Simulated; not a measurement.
# AlCu: symmetry broken, then relaxed, part 2 of 3

The task, for AlCu: break the symmetry and see whether a relaxation comes back.

DFT PBEsol, scalar-relativistic, plane waves, PAW. Earlier steps stand in the parts before.

### 5 Relaxation of the disturbed structure

Input file input.yaml:

```yaml
crystal:
  lattice:
    - [2.8548911235, -0.0104307176, -0.057799449]
    - [-0.0104307176, 2.984442363, 0.0527618192]
    - [-0.115598898, 0.1055236384, 5.9692370386]
  atoms:
    - { symbol: Al, position: [-0.0355191629, 0.0458042077, 0.0271142013] }
    - { symbol: Al, position: [-0.0169806648, -0.0119021721, 0.482789169] }
    - { symbol: Cu, position: [0.5521216315, 0.4663514704, 0.2640448747] }
    - { symbol: Cu, position: [0.5003781962, 0.499746494, 0.726051755] }
basis:
  ecutwfc: 420
kpoints:
  mp_grid: { grid: [12, 12, 6] }
hamiltonian:
  xc: pbesol
scf:
  occupations: { method: gaussian, width: 0.15 }
output:
  forces: true
  stress: true
  eigenvalues: true
relax:
  adjacent_minimum: "off"
  f_tol: 0.01
  max_steps: 80
  cell: { stress_tol: 0.1 }
```

Started as:

```console
dft run input.yaml --threads 1 --pin off --max-ram 2560MiB --backend cpu --events-out ev --progress --plain --runs-dir out
```

The log of the run:

```text
Warning: RAYON_NUM_THREADS=1 ignored (pool sized by the plan → 1); use --threads N
Engine: dft, x86_64-unknown-linux-gnu
Pseudopotentials: kind: paw
Pseudopotential: Al, paw, valence charge 3, recommended cutoff 420 eV (normal), Al.paw
Pseudopotential: Cu, paw, valence charge 19, recommended cutoff 420 eV (normal), Cu.paw
Functional definition: PBEsol
  exchange = pbesol_x
  correlation = pbesol_c
Crystal: 4 atoms, lattice volume = 50.823 Å³
Basis set: ecut = 420 eV, 971 PW (Γ), exchange–correlation on 40×40×80 points (8 copies of the dense FFT grid, shifted against one another)
Bands: 27, of which v1, the nominal top of the filled ones, is band 22 counted from 1 (21 counted from 0)
Symmetry: 1 space group operations
Space group: P1 (ITA 1), of the structure as read, at distance tolerance 3.7e-5 Å
k-points: 436 of 864 (time reversal used)
Non-local potential: Al, projectors of the file, l = 0: 2, l = 1: 2, l = 2: 1
Non-local potential: Cu, projectors of the file, l = 0: 3, l = 1: 2, l = 2: 3, l = 3: 1
PAW form: soft (Blöchl's): semilocal exchange-correlation on the pseudo side does not see the compensation charge
PAW frozen core: Al, regenerated for the run's functional, and the local potential with it (the file was generated under x = pbe(κ = 0.804, μ = 0.2195149727645171), c = pbe(β = 0.06672455060314922))
PAW frozen core: Cu, regenerated for the run's functional, and the local potential with it (the file was generated under x = pbe(κ = 0.804, μ = 0.2195149727645171), c = pbe(β = 0.06672455060314922))
PAW one-centre angular grid: Al, 110 points (default); XC on 64 Gauss nodes
PAW one-centre angular grid: Cu, 590 points (default); XC on 64 Gauss nodes
Initial density: superposition of atomic densities (neutral atoms: chi_scale 0, normalization atom), corrected by the library's trained network
Initial wavefunctions: pseudopotential atomic-orbital guess
Functional: x = pbesol(κ = 0.804, μ = 0.12345679012345678), c = pbesol(β = 0.046)
SCF iter   1: F=—  HF=-14226.727114 eV  |F-HF|=—  |Δ(HF+E_count)|=         —  Δρ=1.69e-2  dr2=8.24e-2  ethr=1.77e-3  ⟨swp⟩=5.4  Hψ=50192  notcnv=0
preconditioner: auto → Kerker (q_TF=auto, 2.664 Å⁻¹)  [metal: Δε(μ)=0.005 eV  Ē_g=8.304 eV  σ=0.150 eV  W_gap=0.02  n_scr=16 (ndim 8)  ℏωp=27.6 eV  f_vac=0.000  D(μ)=1.18/eV (n_scr^D=2)]
SCF iter   2: F=—  HF=-14226.712214 eV  |F-HF|=—  |Δ(HF+E_count)|=   1.49e-2  Δρ=1.69e-3  dr2=3.72e-3  ethr=1.87e-4  ⟨swp⟩=2.0  Hψ=21917  notcnv=0  defer=146
SCF iter   3: F=—  HF=-14226.710821 eV  |F-HF|=—  |Δ(HF+E_count)|=   1.39e-3  Δρ=2.18e-3  dr2=3.09e-3  ethr=8.45e-6  ⟨swp⟩=2.1  Hψ=19647  notcnv=0  defer=146
SCF iter   4: F=—  HF=-14226.710236 eV  |F-HF|=—  |Δ(HF+E_count)|=   5.85e-4  Δρ=8.63e-4  dr2=6.28e-4  ethr=7.02e-6  ⟨swp⟩=1.1  Hψ=11586  notcnv=0  defer=146
SCF iter   5: F=—  HF=-14226.710128 eV  |F-HF|=—  |Δ(HF+E_count)|=   1.08e-4  Δρ=5.97e-4  dr2=2.22e-4  ethr=1.43e-6  ⟨swp⟩=2.0  Hψ=16370  notcnv=0  defer=146
SCF iter   6: F=—  HF=-14226.710084 eV  |F-HF|=—  |Δ(HF+E_count)|=   4.38e-5  Δρ=7.18e-5  dr2=6.15e-6  ethr=5.05e-7  ⟨swp⟩=2.4  Hψ=15121  notcnv=0  defer=146
SCF iter   7: F=—  HF=-14226.710059 eV  |F-HF|=—  |Δ(HF+E_count)|=   2.57e-5  Δρ=1.91e-5  dr2=3.72e-7  ethr=1.40e-8  ⟨swp⟩=2.0  Hψ=17226  notcnv=0  defer=146
SCF iter   8: F=-14226.710058 eV  HF=-14226.710059 eV  |F-HF|=3.72e-8  |Δ(HF+E_count)|=   4.97e-8  Δρ=7.36e-6  dr2=4.39e-8  ethr=2.27e-10  ⟨swp⟩=6.3  Hψ=48949  notcnv=0
SCF 1 converged in 8 iterations: F = -14226.710058 eV  dr2 = 4.39e-8
relax step   1: F+E_penalty+E_count = -14226.71005847 eV  Δ(F+E_penalty+E_count) = +0.000e0 eV  max|allowed force component| = 1.791e0 eV/Å  Δτ_max = 0.0000 Å  P = +8.371 GPa  Ω = 50.823 Å³  (8 SCF iters, dr2 threshold 1.00e-7 eV, accepted)
Crystal: 4 atoms, lattice volume = 50.738 Å³
Basis set: ecut = 420 eV, 963 PW (Γ), exchange–correlation on 40×40×80 points (8 copies of the dense FFT grid, shifted against one another)
Initial density: handed on by an earlier stage of this run
Initial wavefunctions: those handed on with the density
iter 1 solved again at ethr=1.78e-4 eV; its pass at ethr=3.10e-3 eV (dr2=7.82e-2 eV) is discarded
SCF iter   1: F=—  HF=-14227.100482 eV  |F-HF|=—  |Δ(HF+E_count)|=         —  Δρ=1.22e-2  dr2=7.81e-2  ethr=1.78e-4  ⟨swp⟩=1.0  Hψ=59534  notcnv=0
preconditioner: auto → Kerker (q_TF=auto, 2.664 Å⁻¹)  [metal: Δε(μ)=0.000 eV  Ē_g=8.344 eV  σ=0.150 eV  W_gap=0.00  n_scr=16 (ndim 8)  ℏωp=27.6 eV  f_vac=0.000  D(μ)=1.14/eV (n_scr^D=2)]
SCF iter   2: F=—  HF=-14227.084560 eV  |F-HF|=—  |Δ(HF+E_count)|=   1.59e-2  Δρ=6.75e-3  dr2=4.02e-2  ethr=1.78e-4  ⟨swp⟩=1.0  Hψ=11772  notcnv=0
SCF iter   3: F=—  HF=-14227.075411 eV  |F-HF|=—  |Δ(HF+E_count)|=   9.15e-3  Δρ=3.22e-3  dr2=5.41e-3  ethr=9.13e-5  ⟨swp⟩=2.8  Hψ=19355  notcnv=0
SCF iter   4: F=—  HF=-14227.073822 eV  |F-HF|=—  |Δ(HF+E_count)|=   1.59e-3  Δρ=1.49e-3  dr2=2.03e-3  ethr=1.23e-5  ⟨swp⟩=2.0  Hψ=19041  notcnv=0
SCF iter   5: F=—  HF=-14227.073500 eV  |F-HF|=—  |Δ(HF+E_count)|=   3.22e-4  Δρ=2.75e-4  dr2=1.05e-4  ethr=4.62e-6  ⟨swp⟩=1.7  Hψ=12273  notcnv=0
SCF iter   6: F=—  HF=-14227.073495 eV  |F-HF|=—  |Δ(HF+E_count)|=   4.24e-6  Δρ=7.62e-5  dr2=3.21e-6  ethr=2.38e-7  ⟨swp⟩=2.1  Hψ=15271  notcnv=0
SCF iter   7: F=—  HF=-14227.073495 eV  |F-HF|=—  |Δ(HF+E_count)|=   3.73e-7  Δρ=2.61e-5  dr2=2.78e-7  ethr=9.09e-10  ⟨swp⟩=3.9  Hψ=56621  notcnv=0
SCF iter   8: F=-14227.073495 eV  HF=-14227.073495 eV  |F-HF|=4.78e-7  |Δ(HF+E_count)|=   3.19e-8  Δρ=3.32e-5  dr2=3.79e-7  ethr=6.32e-10  ⟨swp⟩=5.8  Hψ=53023  notcnv=0
SCF 2 converged in 8 iterations: F = -14227.073495 eV  dr2 = 3.79e-7
relax step   2: F+E_penalty+E_count = -14227.07349460 eV  Δ(F+E_penalty+E_count) = -3.634e-1 eV  max|allowed force component| = 1.024e0 eV/Å  Δτ_max = 0.1200 Å  P = +4.770 GPa  Ω = 50.738 Å³  energy of the carried Pulay correction = +4.315e-5 eV  (8 SCF iters, dr2 threshold 4.00e-7 eV, accepted)
Crystal: 4 atoms, lattice volume = 52.702 Å³
Basis set: ecut = 420 eV, 989 PW (Γ), exchange–correlation on 40×40×80 points (8 copies of the dense FFT grid, shifted against one another)
iter 1 solved again at ethr=4.72e-4 eV; its pass at ethr=3.10e-3 eV (dr2=2.08e-1 eV) is discarded
SCF iter   1: F=—  HF=-14227.362069 eV  |F-HF|=—  |Δ(HF+E_count)|=         —  Δρ=2.40e-2  dr2=2.09e-1  ethr=4.72e-4  ⟨swp⟩=1.0  Hψ=61339  notcnv=0
preconditioner: auto → Kerker (q_TF=auto, 2.647 Å⁻¹)  [metal: Δε(μ)=0.006 eV  Ē_g=8.143 eV  σ=0.150 eV  W_gap=0.02  n_scr=16 (ndim 8)  ℏωp=27.1 eV  f_vac=0.000  D(μ)=1.10/eV (n_scr^D=2)]
SCF iter   2: F=—  HF=-14227.307095 eV  |F-HF|=—  |Δ(HF+E_count)|=   5.50e-2  Δρ=1.30e-2  dr2=6.83e-2  ethr=4.72e-4  ⟨swp⟩=2.0  Hψ=13456  notcnv=0
SCF iter   3: F=—  HF=-14227.285799 eV  |F-HF|=—  |Δ(HF+E_count)|=   2.13e-2  Δρ=6.96e-3  dr2=2.29e-2  ethr=1.55e-4  ⟨swp⟩=2.2  Hψ=21314  notcnv=0
SCF iter   4: F=—  HF=-14227.280841 eV  |F-HF|=—  |Δ(HF+E_count)|=   4.96e-3  Δρ=1.41e-3  dr2=2.26e-3  ethr=5.20e-5  ⟨swp⟩=2.0  Hψ=16437  notcnv=0
SCF iter   5: F=—  HF=-14227.280370 eV  |F-HF|=—  |Δ(HF+E_count)|=   4.71e-4  Δρ=3.78e-4  dr2=9.06e-5  ethr=5.14e-6  ⟨swp⟩=1.7  Hψ=16470  notcnv=0  defer=14
SCF iter   6: F=—  HF=-14227.280234 eV  |F-HF|=—  |Δ(HF+E_count)|=   1.36e-4  Δρ=1.55e-4  dr2=1.59e-5  ethr=2.06e-7  ⟨swp⟩=2.1  Hψ=17517  notcnv=0  defer=14
SCF iter   7: F=—  HF=-14227.280238 eV  |F-HF|=—  |Δ(HF+E_count)|=   4.11e-6  Δρ=1.31e-4  dr2=7.78e-6  ethr=3.61e-8  ⟨swp⟩=2.2  Hψ=19154  notcnv=0  defer=14
SCF iter   8: F=—  HF=-14227.280236 eV  |F-HF|=—  |Δ(HF+E_count)|=   1.77e-6  Δρ=4.07e-5  dr2=5.99e-7  ethr=1.77e-8  ⟨swp⟩=2.0  Hψ=18347  notcnv=0  defer=14
SCF iter   9: F=-14227.280236 eV  HF=-14227.280236 eV  |F-HF|=4.06e-8  |Δ(HF+E_count)|=   1.54e-8  Δρ=8.64e-6  dr2=5.95e-8  ethr=9.09e-10  ⟨swp⟩=6.9  Hψ=56606  notcnv=0
SCF 3 converged in 9 iterations: F = -14227.280236 eV  dr2 = 5.95e-8
relax step   3: F+E_penalty+E_count = -14227.28023598 eV  Δ(F+E_penalty+E_count) = -2.067e-1 eV  max|allowed force component| = 2.111e-2 eV/Å  Δτ_max = 0.1539 Å  P = -2.480 GPa  Ω = 52.702 Å³  energy of the carried Pulay correction = -9.356e-4 eV  (9 SCF iters, dr2 threshold 4.00e-7 eV, accepted)
Crystal: 4 atoms, lattice volume = 51.550 Å³
Basis set: ecut = 420 eV, 981 PW (Γ), exchange–correlation on 40×40×80 points (8 copies of the dense FFT grid, shifted against one another)
iter 1 solved again at ethr=8.16e-5 eV; its pass at ethr=3.10e-3 eV (dr2=3.59e-2 eV) is discarded
SCF iter   1: F=—  HF=-14227.297498 eV  |F-HF|=—  |Δ(HF+E_count)|=         —  Δρ=9.80e-3  dr2=3.64e-2  ethr=8.16e-5  ⟨swp⟩=1.0  Hψ=58025  notcnv=0
preconditioner: auto → Kerker (q_TF=auto, 2.657 Å⁻¹)  [metal: Δε(μ)=0.003 eV  Ē_g=8.150 eV  σ=0.150 eV  W_gap=0.01  n_scr=16 (ndim 8)  ℏωp=27.4 eV  f_vac=0.000  D(μ)=1.04/eV (n_scr^D=2)]
SCF iter   2: F=—  HF=-14227.291824 eV  |F-HF|=—  |Δ(HF+E_count)|=   5.67e-3  Δρ=1.53e-3  dr2=1.26e-3  ethr=8.16e-5  ⟨swp⟩=2.1  Hψ=15961  notcnv=0
SCF iter   3: F=—  HF=-14227.290906 eV  |F-HF|=—  |Δ(HF+E_count)|=   9.18e-4  Δρ=1.46e-3  dr2=1.23e-3  ethr=2.85e-6  ⟨swp⟩=2.1  Hψ=20866  notcnv=0
SCF iter   4: F=—  HF=-14227.290654 eV  |F-HF|=—  |Δ(HF+E_count)|=   2.52e-4  Δρ=3.25e-4  dr2=3.14e-5  ethr=2.80e-6  ⟨swp⟩=2.1  Hψ=15757  notcnv=0
SCF iter   5: F=—  HF=-14227.290558 eV  |F-HF|=—  |Δ(HF+E_count)|=   9.66e-5  Δρ=5.21e-5  dr2=7.78e-7  ethr=7.14e-8  ⟨swp⟩=2.0  Hψ=21393  notcnv=0
SCF iter   6: F=-14227.290558 eV  HF=-14227.290558 eV  |F-HF|=3.34e-8  |Δ(HF+E_count)|=   3.96e-7  Δρ=1.36e-5  dr2=1.10e-7  ethr=9.09e-10  ⟨swp⟩=5.4  Hψ=53786  notcnv=0
SCF 4 converged in 6 iterations: F = -14227.290558 eV  dr2 = 1.10e-7
relax step   4: F+E_penalty+E_count = -14227.29055821 eV  Δ(F+E_penalty+E_count) = -1.032e-2 eV  max|allowed force component| = 7.043e-4 eV/Å  Δτ_max = 0.0062 Å  P = +0.200 GPa  Ω = 51.550 Å³  energy of the carried Pulay correction = -3.661e-4 eV  (6 SCF iters, dr2 threshold 4.00e-7 eV, accepted)
Crystal: 4 atoms, lattice volume = 51.623 Å³
Basis set: ecut = 420 eV, 983 PW (Γ), exchange–correlation on 40×40×80 points (8 copies of the dense FFT grid, shifted against one another)
iter 1 solved again at ethr=7.85e-7 eV; its pass at ethr=3.10e-3 eV (dr2=3.45e-4 eV) is discarded
SCF iter   1: F=—  HF=-14227.291310 eV  |F-HF|=—  |Δ(HF+E_count)|=         —  Δρ=1.02e-3  dr2=3.36e-4  ethr=7.85e-7  ⟨swp⟩=2.1  Hψ=68598  notcnv=0
preconditioner: auto → Kerker (q_TF=auto, 2.657 Å⁻¹)  [metal: Δε(μ)=0.031 eV  Ē_g=8.209 eV  σ=0.150 eV  W_gap=0.12  n_scr=16 (ndim 8)  ℏωp=27.3 eV  f_vac=0.000  D(μ)=1.08/eV (n_scr^D=2)]
SCF iter   2: F=—  HF=-14227.291126 eV  |F-HF|=—  |Δ(HF+E_count)|=   1.85e-4  Δρ=5.18e-4  dr2=8.93e-5  ethr=7.64e-7  ⟨swp⟩=2.0  Hψ=15637  notcnv=0
SCF iter   3: F=—  HF=-14227.291113 eV  |F-HF|=—  |Δ(HF+E_count)|=   1.23e-5  Δρ=2.81e-4  dr2=2.93e-5  ethr=2.03e-7  ⟨swp⟩=2.1  Hψ=16636  notcnv=0
SCF iter   4: F=—  HF=-14227.291107 eV  |F-HF|=—  |Δ(HF+E_count)|=   6.34e-6  Δρ=6.83e-5  dr2=1.60e-6  ethr=6.65e-8  ⟨swp⟩=2.0  Hψ=16590  notcnv=0
iter 5 did not close the SCF: its close was put off for the readings that it lacked (scf_convergence_deferred on its scf_iter line)
SCF iter   5: F=-14227.291107 eV  HF=-14227.291107 eV  |F-HF|=2.95e-8  |Δ(HF+E_count)|=   3.31e-7  Δρ=9.29e-6  dr2=4.15e-8  ethr=3.63e-9  ⟨swp⟩=1.7  Hψ=13789  notcnv=0
SCF iter   6: F=-14227.291107 eV  HF=-14227.291107 eV  |F-HF|=8.49e-10  |Δ(HF+E_count)|=   1.18e-8  Δρ=3.16e-6  dr2=2.73e-9  ethr=9.43e-11  ⟨swp⟩=2.4  Hψ=40614  notcnv=0
SCF 5 converged in 6 iterations: F = -14227.291107 eV  dr2 = 2.73e-9
relax step   5: F+E_penalty+E_count = -14227.29110659 eV  Δ(F+E_penalty+E_count) = -5.484e-4 eV  max|allowed force component| = 2.408e-4 eV/Å  Δτ_max = 0.0001 Å  P = -0.005 GPa  Ω = 51.623 Å³  energy of the carried Pulay correction = -4.026e-4 eV  (6 SCF iters, dr2 threshold 4.00e-7 eV, accepted)
Initial wavefunctions: pseudopotential atomic-orbital guess (no wavefunctions were taken with the density)
iter 1 solved again at ethr=3.01e-8 eV; its pass at ethr=3.10e-3 eV (dr2=1.32e-5 eV) is discarded
SCF iter   1: F=—  HF=-14227.292114 eV  |F-HF|=—  |Δ(HF+E_count)|=         —  Δρ=6.36e-4  dr2=4.80e-6  ethr=3.01e-8  ⟨swp⟩=3.0  Hψ=78256  notcnv=0
preconditioner: auto → Kerker (q_TF=auto, 2.657 Å⁻¹)  [metal: Δε(μ)=0.032 eV  Ē_g=8.205 eV  σ=0.150 eV  W_gap=0.12  n_scr=16 (ndim 8)  ℏωp=27.3 eV  f_vac=0.000  D(μ)=1.08/eV (n_scr^D=2)]
SCF iter   2: F=—  HF=-14227.291953 eV  |F-HF|=—  |Δ(HF+E_count)|=   1.60e-4  Δρ=3.26e-4  dr2=1.67e-6  ethr=1.09e-8  ⟨swp⟩=1.0  Hψ=11772  notcnv=0
SCF iter   3: F=—  HF=-14227.291940 eV  |F-HF|=—  |Δ(HF+E_count)|=   1.34e-5  Δρ=3.55e-5  dr2=2.61e-7  ethr=3.78e-9  ⟨swp⟩=2.6  Hψ=16964  notcnv=0
SCF iter   4: F=—  HF=-14227.291940 eV  |F-HF|=—  |Δ(HF+E_count)|=   1.25e-7  Δρ=1.96e-6  dr2=1.42e-9  ethr=5.93e-10  ⟨swp⟩=2.6  Hψ=20105  notcnv=0
SCF iter   5: F=—  HF=-14227.291940 eV  |F-HF|=—  |Δ(HF+E_count)|=   5.07e-9  Δρ=2.50e-6  dr2=8.85e-10  ethr=3.23e-12  ⟨swp⟩=2.0  Hψ=21411  notcnv=0
SCF iter   6: F=-14227.291940 eV  HF=-14227.291940 eV  |F-HF|=6.37e-11  |Δ(HF+E_count)|=  4.37e-10  Δρ=4.69e-7  dr2=4.93e-11  ethr=1.00e-12  ⟨swp⟩=3.0  Hψ=40785  notcnv=0
SCF 6 converged in 6 iterations: F = -14227.291940 eV  dr2 = 4.93e-11
relax step   6: F+E_penalty+E_count = -14227.29193975 eV  Δ(F+E_penalty+E_count) = -8.332e-4 eV  max|allowed force component| = 2.414e-4 eV/Å  Δτ_max = 0.0000 Å  P = +0.017 GPa  Ω = 51.623 Å³  stress off target by 1.00e-1 GPa  SCF on the basis re-selected at this cell (its energy is not comparable with the rows above)  (6 SCF iters)
basis re-selected at this cell: Δ(F+E_penalty+E_count) = -8.332e-4 eV, ΔP = +0.022 GPa vs the last step (what re-selecting the basis moved, of the pressure what is left beyond the Pulay correction that the steps carried, after the strain that the cell walked since its last selection, with what the two solves' SCF thresholds leave and, on support functions, any second-order correction that the steps lacked; it is no measure of the basis error at this ecutwfc). This SCF's stress stands 1.00e-1 GPa from its target on what of the cell is left free (relax.cell.stress_tol is 1.00e-1 GPa) and its largest allowed force component is 2.41e-4 eV/Å (relax.f_tol is 1.00e-2 eV/Å): within both
SCF converged after 6 iterations
Free energy (F): -14227.291940 eV
Harris-Foulkes:  -14227.291940 eV  (|F-HF|=6.37e-11)
Internal energy: -14227.279777 eV  (E = F + TS)
E sigma→0 (E₀):  -14227.285858 eV
Entropy (-TS):   -0.012163 eV (-3.041 meV/atom)
Fermi energy:    13.644806 eV
--- Per-component energies (eV) ---
  E_band       = -842.362874
  E_kinetic    = 650.437016
  E_local      = -10295.445167  (includes V_loc(G=0)·N_el)
  E_nonlocal   = 796.819544
  E_hartree    = 4598.070534
  E_xc         = -259.926198
  E_vxc        = -293.196736  (∫ρ·V_xc dr)
  E_paw        = -4157.164191  (= ΣΔE_a)
  E_vpaw       = -897.118474  (= ΣTr[D̂ρ^β])
  E_aug_tail   = 0.000603  (compensation charges beyond the density's cutoff)
  E_ewald      = -5560.522600
  E_core_change = 0.450682  (= ΣΔE_core)
  E_smearing   = -0.012163  (= −TS)
  E_closure    = 0.000000  (closes the sum)
  Σ components = -14227.291940   (vs F -14227.291940, Δ=0.00e0)
--- Forces (eV/Å), atoms counted from 1 ---
  atom   1  Al    -0.00000412    -0.00003000     0.00018460
  atom   2  Al    -0.00001010     0.00002012    -0.00024144
  atom   3  Cu     0.00005826    -0.00006398     0.00005585
  atom   4  Cu    -0.00004403     0.00007386     0.00000101
  max |Σ_I F_I| component: 2.47e-8 eV/Å
--- Stress (GPa, compression-positive) ---
       -0.009455      -0.012652       0.019378
       -0.012652       0.040334      -0.065110
        0.019378      -0.065110       0.018634
  P = ⅓ Tr σ = 0.0165 GPa (0.165 kbar)
--- Band table (eV; the first three rows and the last of 436) ---
  k-point 0: bands = ["-100.1615", "-100.1610", "-57.6813", "-57.6724", "-57.6719", "-57.6714", "-57.6705", "-57.6704", "1.8169", "5.8625", "5.9005", "8.5706", "8.5713", "8.8623", "9.2033", "9.2088", "9.6721", "9.6754", "9.6763", "9.7322", "10.4647", "17.5524", "17.5768", "17.6001", "20.0318", "20.0437", "20.8606"]
  k-point 1: bands = ["-100.1615", "-100.1611", "-57.6806", "-57.6727", "-57.6720", "-57.6715", "-57.6707", "-57.6704", "1.9378", "4.7205", "7.0695", "8.5763", "8.5898", "8.8421", "9.2317", "9.2371", "9.6380", "9.6413", "9.6784", "9.7283", "10.6167", "16.2746", "17.6989", "17.7450", "20.0759", "20.7768", "20.7923"]
  k-point 2: bands = ["-100.1614", "-100.1612", "-57.6789", "-57.6742", "-57.6719", "-57.6716", "-57.6708", "-57.6705", "2.2987", "3.7081", "8.0053", "8.5674", "8.6419", "8.7875", "9.3113", "9.3164", "9.5453", "9.5491", "9.6889", "9.7177", "11.2373", "14.3130", "18.1265", "18.1719", "19.7066", "19.7504", "20.1898"]
  k-point 435: bands = ["-100.1604", "-100.1603", "-57.6805", "-57.6804", "-57.6797", "-57.6796", "-57.6748", "-57.6747", "7.5336", "7.5338", "8.3725", "8.3726", "8.3730", "8.3730", "9.2796", "9.2797", "10.0941", "10.0942", "11.6514", "11.6516", "11.6565", "11.6566", "13.1853", "13.1854", "14.0971", "14.0972", "19.7735"]
--- Relaxed structure (5 steps of the walk, 5 accepted, 1 SCFs on fresh bases) ---
  F+E_penalty+E_count = -14227.29193975 eV   max|allowed force component| = 2.414e-4 eV/Å   (the final SCF, on the basis selected at the relaxed cell)
  cell:  # Å, volume = 51.6235 Å³
    - [2.957419436719913, 0.0003805774468082409, -0.000595587705338109]
    - [0.00041386779371193, 2.9533746440486723, 0.0020649057890651176]
    - [-0.001306585961894785, 0.0040451454188936, 5.9103870981182345]
  atoms:
    - { symbol: Al, position: [8.879870107876121e-8, 1.7627388662406588e-6, -2.8281860376132166e-6] }
    - { symbol: Al, position: [4.4183372394172296e-7, -1.374508050772734e-6, 0.5000038995148177] }
    - { symbol: Cu, position: [0.49999538592174686, 0.5000056675074106, 0.24999865676919455] }
    - { symbol: Cu, position: [0.500004083445828, 0.49999394426177407, 0.7500002719020256] }
```

Wall time 4 min (1 thread of AMD EPYC 7R43 (Zen 3), shared host); peak memory 0.78 GiB.

Step by step:

| step | energy from step 1 (eV/cell) | largest force component (eV/Å) | pressure (GPa) | volume (Å³) |
| --- | --- | --- | --- | --- |
| 1 | 0.0000 | 1.7911 | 8.37 | 50.82 |
| 2 | -0.3634 | 1.0240 | 4.77 | 50.74 |
| 3 | -0.5702 | 0.0211 | -2.48 | 52.70 |
| 4 | -0.5805 | 0.0007 | 0.20 | 51.55 |
| 5 | -0.5810 | 0.0002 | -0.01 | 51.62 |
| 6 | -0.5819 | 0.0002 | 0.02 | 51.62 |

Step 1 is the start. Step 6 repeats the geometry before it on a plane-wave basis chosen anew for that cell, so its energy need not be comparable with the rows above.

|  | before | after | change |
| --- | --- | --- | --- |
| a (Å) | 2.855 | 2.957 | +3.6 % |
| b (Å) | 2.985 | 2.953 | -1.1 % |
| c (Å) | 5.971 | 5.910 | -1.0 % |
| α (°) | 87.97 | 89.92 | +2.2 % |
| β (°) | 92.27 | 90.02 | -2.4 % |
| γ (°) | 90.43 | 89.98 | -0.5 % |
| volume (Å³/atom) | 12.71 | 12.91 | +1.6 % |
| shortest distance (Å) | 2.242 | 2.558 | +14.1 % |
| space group (0.01 Å) | P1 | Pm-3m | changed |

(Continued in part 3 of 3.)
